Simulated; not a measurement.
# CdPd (P4/mmm): convergence with ecutfock ratio

Aim: find how far ecutfock ratio must go before the results for CdPd settle, at PBE0. This setting moves, with any that are tied to it; all else stays.

Program: an electronic-structure code. These are calculated values, not measurements. Logs are shortened: lines on timing, memory, paths and dates and some standing lists are left out, and cuts for length are marked.

## 1. Starting point

Symmetry: P4/mmm, No. 123, tetragonal system. The conventional cell has a = 3.028 Å, b = 3.028 Å, c = 3.631 Å, α = 90.00°, β = 90.00°, γ = 90.00°. Around Cd (site symmetry 4/mmm) lie 8 Pd at 2.81 Å and 4 Cd at 3.03 Å. Around Pd (site symmetry 4/mmm) lie 8 Cd at 2.81 Å and 4 Pd at 3.03 Å.

## 2. With ecutfock ratio 1

File input.yaml:

```yaml
crystal:
  lattice:
    - [3.0276, 0.0, 0.0]
    - [0.0, 3.0276, 0.0]
    - [0.0, 0.0, 3.631]
  atoms:
    - { symbol: Cd, position: [0.0, 0.0, 0.0] }
    - { symbol: Pd, position: [0.5, 0.5, 0.5] }
hamiltonian:
  xc: pbe0
  pseudopotentials: { kind: paw }
kpoints:
  mp_grid: { grid: [5, 5, 4] }
scf:
  occupations: { method: gaussian, width: 0.1 }
  exx: { ecutfock_ratio: 1 }
output:
  forces: true
  stress: true
  eigenvalues: true
```

Potentials or basis: built-in PAW.

Run with:

```
> dft run input.yaml --threads 2 --pin off --max-ram 5632MiB --backend cpu --events-out ev --progress --plain --runs-dir out
```

The log of the run:

```text
Warning: output.stress: scf.convergence.dr2_threshold = 1e-7 eV (the SCF's general default) is looser than the 2e-10 eV advised for a printed stress (1e-10 eV for each atom of the cell: 2). What an SCF threshold leaves in a stress goes as its square root, and in the free energy as the threshold itself, and one threshold admits the most on a small cell: of the crystals measured, under no hybrid functional and no lock of the moments, on runs that ended without the residual-converged pass, on stresses that held no estimate of that error, the worst erred by over 100 MPa in a component at 1e-7 eV an atom and by under 5 at 1e-10. Set scf.convergence.dr2_threshold to 2e-10 eV or tighter. The threshold is an SCF's pass mark: one that does not reach it within its budget of iterations ends unconverged, or closes short of it on a stop that the run arms, and scf.convergence.dr2_threshold's page says what that costs each kind of run
Warning: output.stress: scf.exx.energy_threshold = 1e-6 eV is looser than the 2e-8 eV advised for a stress under a hybrid functional (1e-8 eV for each atom of the cell: 2). Every SCF of the exchange loop can meet its threshold on dr2 while the loop round them stops early: no threshold on dr2 bounds what that leaves in the stress. Set scf.exx.energy_threshold to 2e-8 eV or tighter. The threshold is the loop's pass mark: a loop that does not reach it within its budget of cycles ends unconverged, and scf.exx.energy_threshold's page has the law
settings of this run that can trade accuracy for cost: scf.exx.ecutfock_ratio: 1 (norm-conserving) | under the files' recommended ratio and basis.ecutrho_ratio (paw). Do not mix this run's numbers with those of runs without the same settings; the input reference describes each key
Warning: RAYON_NUM_THREADS=2 ignored (pool sized by the plan → 2); use --threads N
Engine: dft, x86_64-unknown-linux-gnu
Pseudopotentials: kind: paw
Pseudopotential: Cd, paw, valence charge 20, recommended cutoff 420 eV (normal), Cd.paw
Pseudopotential: Pd, paw, valence charge 18, recommended cutoff 420 eV (normal), Pd.paw
Functional definition: PBE0
  parameter a = 0.25
  parameter kappa = 0.804
  parameter beta = 0.06672455060314922
  exchange = (1 - a)*pbe_x(kappa = kappa, mu = beta*pi^2/3) + a*exact_x
  correlation = pbe_c(beta = beta)
Crystal: 2 atoms, lattice volume = 33.283 Å³
Basis set: ecut = 420 eV, 621 PW (Γ), exchange–correlation on 48×48×50 points (8 copies of the dense FFT grid, shifted against one another)
Bands: 23, of which v1, the nominal top of the filled ones, is band 19 counted from 1 (18 counted from 0)
Symmetry: 16 space group operations
Space group: P4/mmm (ITA 123), of the structure as read, at distance tolerance 3.2e-5 Å
k-points: 18 of 100
Non-local potential: Cd, projectors of the file, l = 0: 3, l = 1: 2, l = 2: 2, l = 3: 1
Non-local potential: Pd, projectors of the file, l = 0: 2, l = 1: 2, l = 2: 2, l = 3: 1
PAW form: soft (Blöchl's): semilocal exchange-correlation on the pseudo side does not see the compensation charge
PAW frozen core: Cd, regenerated for the run's functional, and the local potential with it (the file was generated under x = pbe(κ = 0.804, μ = 0.2195149727645171), c = pbe(β = 0.06672455060314922))
PAW frozen core: Pd, regenerated for the run's functional, and the local potential with it (the file was generated under x = pbe(κ = 0.804, μ = 0.2195149727645171), c = pbe(β = 0.06672455060314922))
PAW one-centre angular grid: Cd, 590 points (default); XC on 64 Gauss nodes
PAW one-centre angular grid: Pd, 590 points (default); XC on 64 Gauss nodes
Initial density: superposition of atomic densities (neutral atoms: chi_scale 0, normalization atom), corrected by the library's trained network
Initial wavefunctions: pseudopotential atomic-orbital guess
[... 40 lines left out ...]
SCF iter   3: F=—  HF=-15232.978987 eV  |F-HF|=—  |Δ(HF+E_count)|=   2.04e-4  Δρ=5.97e-5  dr2=1.23e-6  ethr=7.41e-11  ⟨swp⟩=4.2  Hψ=1481  notcnv=0
SCF iter   4: F=—  HF=-15232.978987 eV  |F-HF|=—  |Δ(HF+E_count)|=   3.68e-7  Δρ=3.27e-6  dr2=7.11e-8  ethr=7.41e-11  ⟨swp⟩=4.0  Hψ=1323  notcnv=0
SCF iter   5: F=—  HF=-15232.978987 eV  |F-HF|=—  |Δ(HF+E_count)|=   5.28e-7  Δρ=8.78e-6  dr2=1.50e-8  ethr=3.87e-12  ⟨swp⟩=4.3  Hψ=1354  notcnv=0  defer=1
SCF iter   6: F=-15232.978987 eV  HF=-15232.978987 eV  |F-HF|=3.27e-11  |Δ(HF+E_count)|=   4.23e-9  Δρ=1.06e-6  dr2=3.12e-9  ethr=3.87e-12  ⟨swp⟩=4.0  Hψ=1152  notcnv=0
SCF 4 converged in 6 iterations: F = -15232.978987 eV  dr2 = 3.12e-9
  Residual-converged pass: ⟨swp⟩=2.0  Hψ=549  notcnv=0  max |occ|·‖R‖ = 2.4e-6 eV (tolerance 2.4e-6 eV)  dr2=3.12e-9  dr2_onsite=1.98e-11  max |Δocc| = 7.3e-16
hybrid outer 3: dexx = +1.438e-7 eV, tail = 2.64e-8 eV, Δε = 1.04e-3 eV (about 7.00e-5 eV left of the loop's levels)
hybrid SCF converged: 3 outer / 16 inner (+7 warm-up), last move |dexx| = 1.44e-7 eV, tail = 2.64e-8 eV
Stability not checked: this state was not tested for a lower state beside it, because the functional holds exact exchange (a hybrid, or Hartree-Fock), whose exchange loop this test does not read (fock_operator; see scf.lower_state_search)
Free energy (F): -15232.978987 eV
Frozen-core exchange: fock
Harris-Foulkes:  -15232.978987 eV  (|F-HF|=3.27e-11)
Internal energy: -15232.974697 eV  (E = F + TS)
E sigma→0 (E₀):  -15232.976842 eV
Entropy (-TS):   -0.004290 eV (-2.145 meV/atom)
Fermi energy:    18.599809 eV
--- Per-component energies (eV) ---
  E_band       = -590.510994
  E_kinetic    = 1025.122150
  E_local      = -4426.846014  (includes V_loc(G=0)·N_el)
  E_nonlocal   = 250.582915
  E_hartree    = 1994.964281
  E_xc         = -267.875790
  E_vxc        = -335.814670  (∫ρ·V_xc dr)
  E_exx        = -174.900239  (= α·E_x^exact, valence–valence)
  E_paw        = -7743.836304  (= ΣΔE_a)
  E_vpaw       = -743.684160  (= ΣTr[D̂ρ^β])
  E_aug_tail   = 0.000218  (compensation charges beyond the density's cutoff)
  E_ewald      = -5889.015659
  E_core_change = -1.170254  (= ΣΔE_core)
  E_smearing   = -0.004290  (= −TS)
  E_closure    = -0.000000  (closes the sum)
  Σ components = -15232.978987   (vs F -15232.978987, Δ=0.00e0)
--- Forces (eV/Å), atoms counted from 1 ---
  atom   1  Cd    -0.00000000    -0.00000000     0.00000000
  atom   2  Pd     0.00000000     0.00000000     0.00000000
  max |Σ_I F_I| component: 5.92e-30 eV/Å
--- Stress (GPa, compression-positive) ---
        3.295817       0.000000       0.000000
        0.000000       3.295817       0.000000
        0.000000       0.000000       3.049820
  P = ⅓ Tr σ = 3.2138 GPa (32.138 kbar)
--- Band table (eV; the first three rows and the last of 18) ---
  k-point 0: bands = ["-90.3232", "-70.9954", "-50.0163", "-50.0163", "-49.9852", "-35.4311", "-35.3373", "-35.3373", "6.6716", "6.8847", "7.7858", "7.7858", "8.0239", "8.2447", "13.3792", "13.7067", "15.3865", "15.3865", "15.5876", "22.2039", "27.6540", "27.6540", "28.9687"]
  k-point 1: bands = ["-90.3232", "-70.9954", "-50.0161", "-50.0161", "-49.9861", "-35.4361", "-35.3377", "-35.3377", "6.7393", "7.0575", "7.8055", "7.8055", "8.0484", "9.2337", "13.2469", "13.5181", "15.0005", "15.0005", "15.5296", "18.2747", "29.2567", "29.2567", "33.0884"]
  k-point 2: bands = ["-90.3232", "-70.9953", "-50.0157", "-50.0157", "-49.9870", "-35.4398", "-35.3376", "-35.3376", "6.8094", "7.2354", "7.8260", "7.8260", "8.0734", "11.7810", "11.9052", "13.1124", "14.6396", "14.6396", "15.4711", "15.6076", "32.6591", "32.6591", "33.1371"]
  k-point 17: bands = ["-90.3198", "-70.9848", "-50.0441", "-50.0439", "-49.9822", "-35.4304", "-35.4206", "-35.4204", "7.0523", "7.2502", "7.3067", "8.1056", "8.2505", "12.6269", "12.7486", "13.1004", "15.3764", "16.0254", "21.6777", "22.1686", "24.4305", "25.3602", "25.6525"]
settings of this run that can trade accuracy for cost: scf.exx.ecutfock_ratio: 1 (norm-conserving) | under the files' recommended ratio and basis.ecutrho_ratio (paw). Do not mix this run's numbers with those of runs without the same settings; the input reference describes each key
```

Run time: 29 s. Hardware: 2 threads of Intel Xeon at 2.50GHz (Skylake/Cascade Lake), shared host; peak memory 0.68 GiB.

Results:

```
Free energy            : -15232.9790 eV
Pressure               : 3.2 GPa
Band gap on the k mesh : none (metal or under the smearing width)
```

## 3. With ecutfock ratio 2

input.yaml, as its differences from that of step 2:

```diff
@@ -15,3 +15,3 @@
   occupations: { method: gaussian, width: 0.1 }
-  exx: { ecutfock_ratio: 1 }
+  exx: { ecutfock_ratio: 2 }
 output:
```

Potentials or basis: built-in PAW.

Run with:

```
> dft run input.yaml --threads 2 --pin off --max-ram 5632MiB --backend cpu --events-out ev --progress --plain --runs-dir out
```

Wall time 31 s (2 threads of Intel Xeon at 2.50GHz (Skylake/Cascade Lake), shared host); peak memory 0.81 GiB.

Results:

```
Free energy            : -15233.2845 eV
Pressure               : 3.2 GPa
Band gap on the k mesh : none (metal or under the smearing width)
```

## 4. With ecutfock ratio 3

input.yaml, as its differences from that of step 3:

```diff
@@ -15,3 +15,3 @@
   occupations: { method: gaussian, width: 0.1 }
-  exx: { ecutfock_ratio: 2 }
+  exx: { ecutfock_ratio: 3 }
 output:
```

Run with:

```
> dft run input.yaml --threads 2 --pin off --max-ram 5632MiB --backend cpu --events-out ev --progress --plain --runs-dir out
```

Run time: 68 s. Hardware: 2 threads of Intel Xeon at 2.50GHz (Skylake/Cascade Lake), shared host; peak memory 0.85 GiB.

Results (log left out):

```
Free energy            : -15233.2856 eV
Pressure               : 3.2 GPa
Band gap on the k mesh : none (metal or under the smearing width)
```

## 5. With ecutfock ratio 4

input.yaml, as its differences from that of step 4:

```diff
@@ -15,3 +15,3 @@
   occupations: { method: gaussian, width: 0.1 }
-  exx: { ecutfock_ratio: 3 }
+  exx: { ecutfock_ratio: 4 }
 output:
```

Run with:

```
> dft run input.yaml --threads 2 --pin off --max-ram 5632MiB --backend cpu --events-out ev --progress --plain --runs-dir out
```

Wall time 73 s (2 threads of Intel Xeon at 2.50GHz (Skylake/Cascade Lake), shared host); peak memory 0.89 GiB.

The run converged. Its results:

* Free energy: -15233.2856 eV
* Pressure: 3.2 GPa
* Band gap on the k mesh: none (metal or under the smearing width)

## 6. The series at a glance

```tsv
ecutfock ratio	energy less the tightest run, at zero smearing (meV/atom)	SCF cycles	CPU time (s)	peak memory (GiB)
1	153.31	23	48	0.68
2	0.56	25	54	0.81
3	0.00	25	62	0.85
4	0.00	24	62	0.89
```

Against the tightest run, the energy stays within 1 meV/atom from 2 on. The tightest run that finished is the yardstick and may itself not be fully converged.

Caveats: all runs use coarse meshes; the PAW data sets come from PBE, with cores solved anew for the run's functional, which leaves a small shift of forces and pressure; the thresholds are loose for stress.
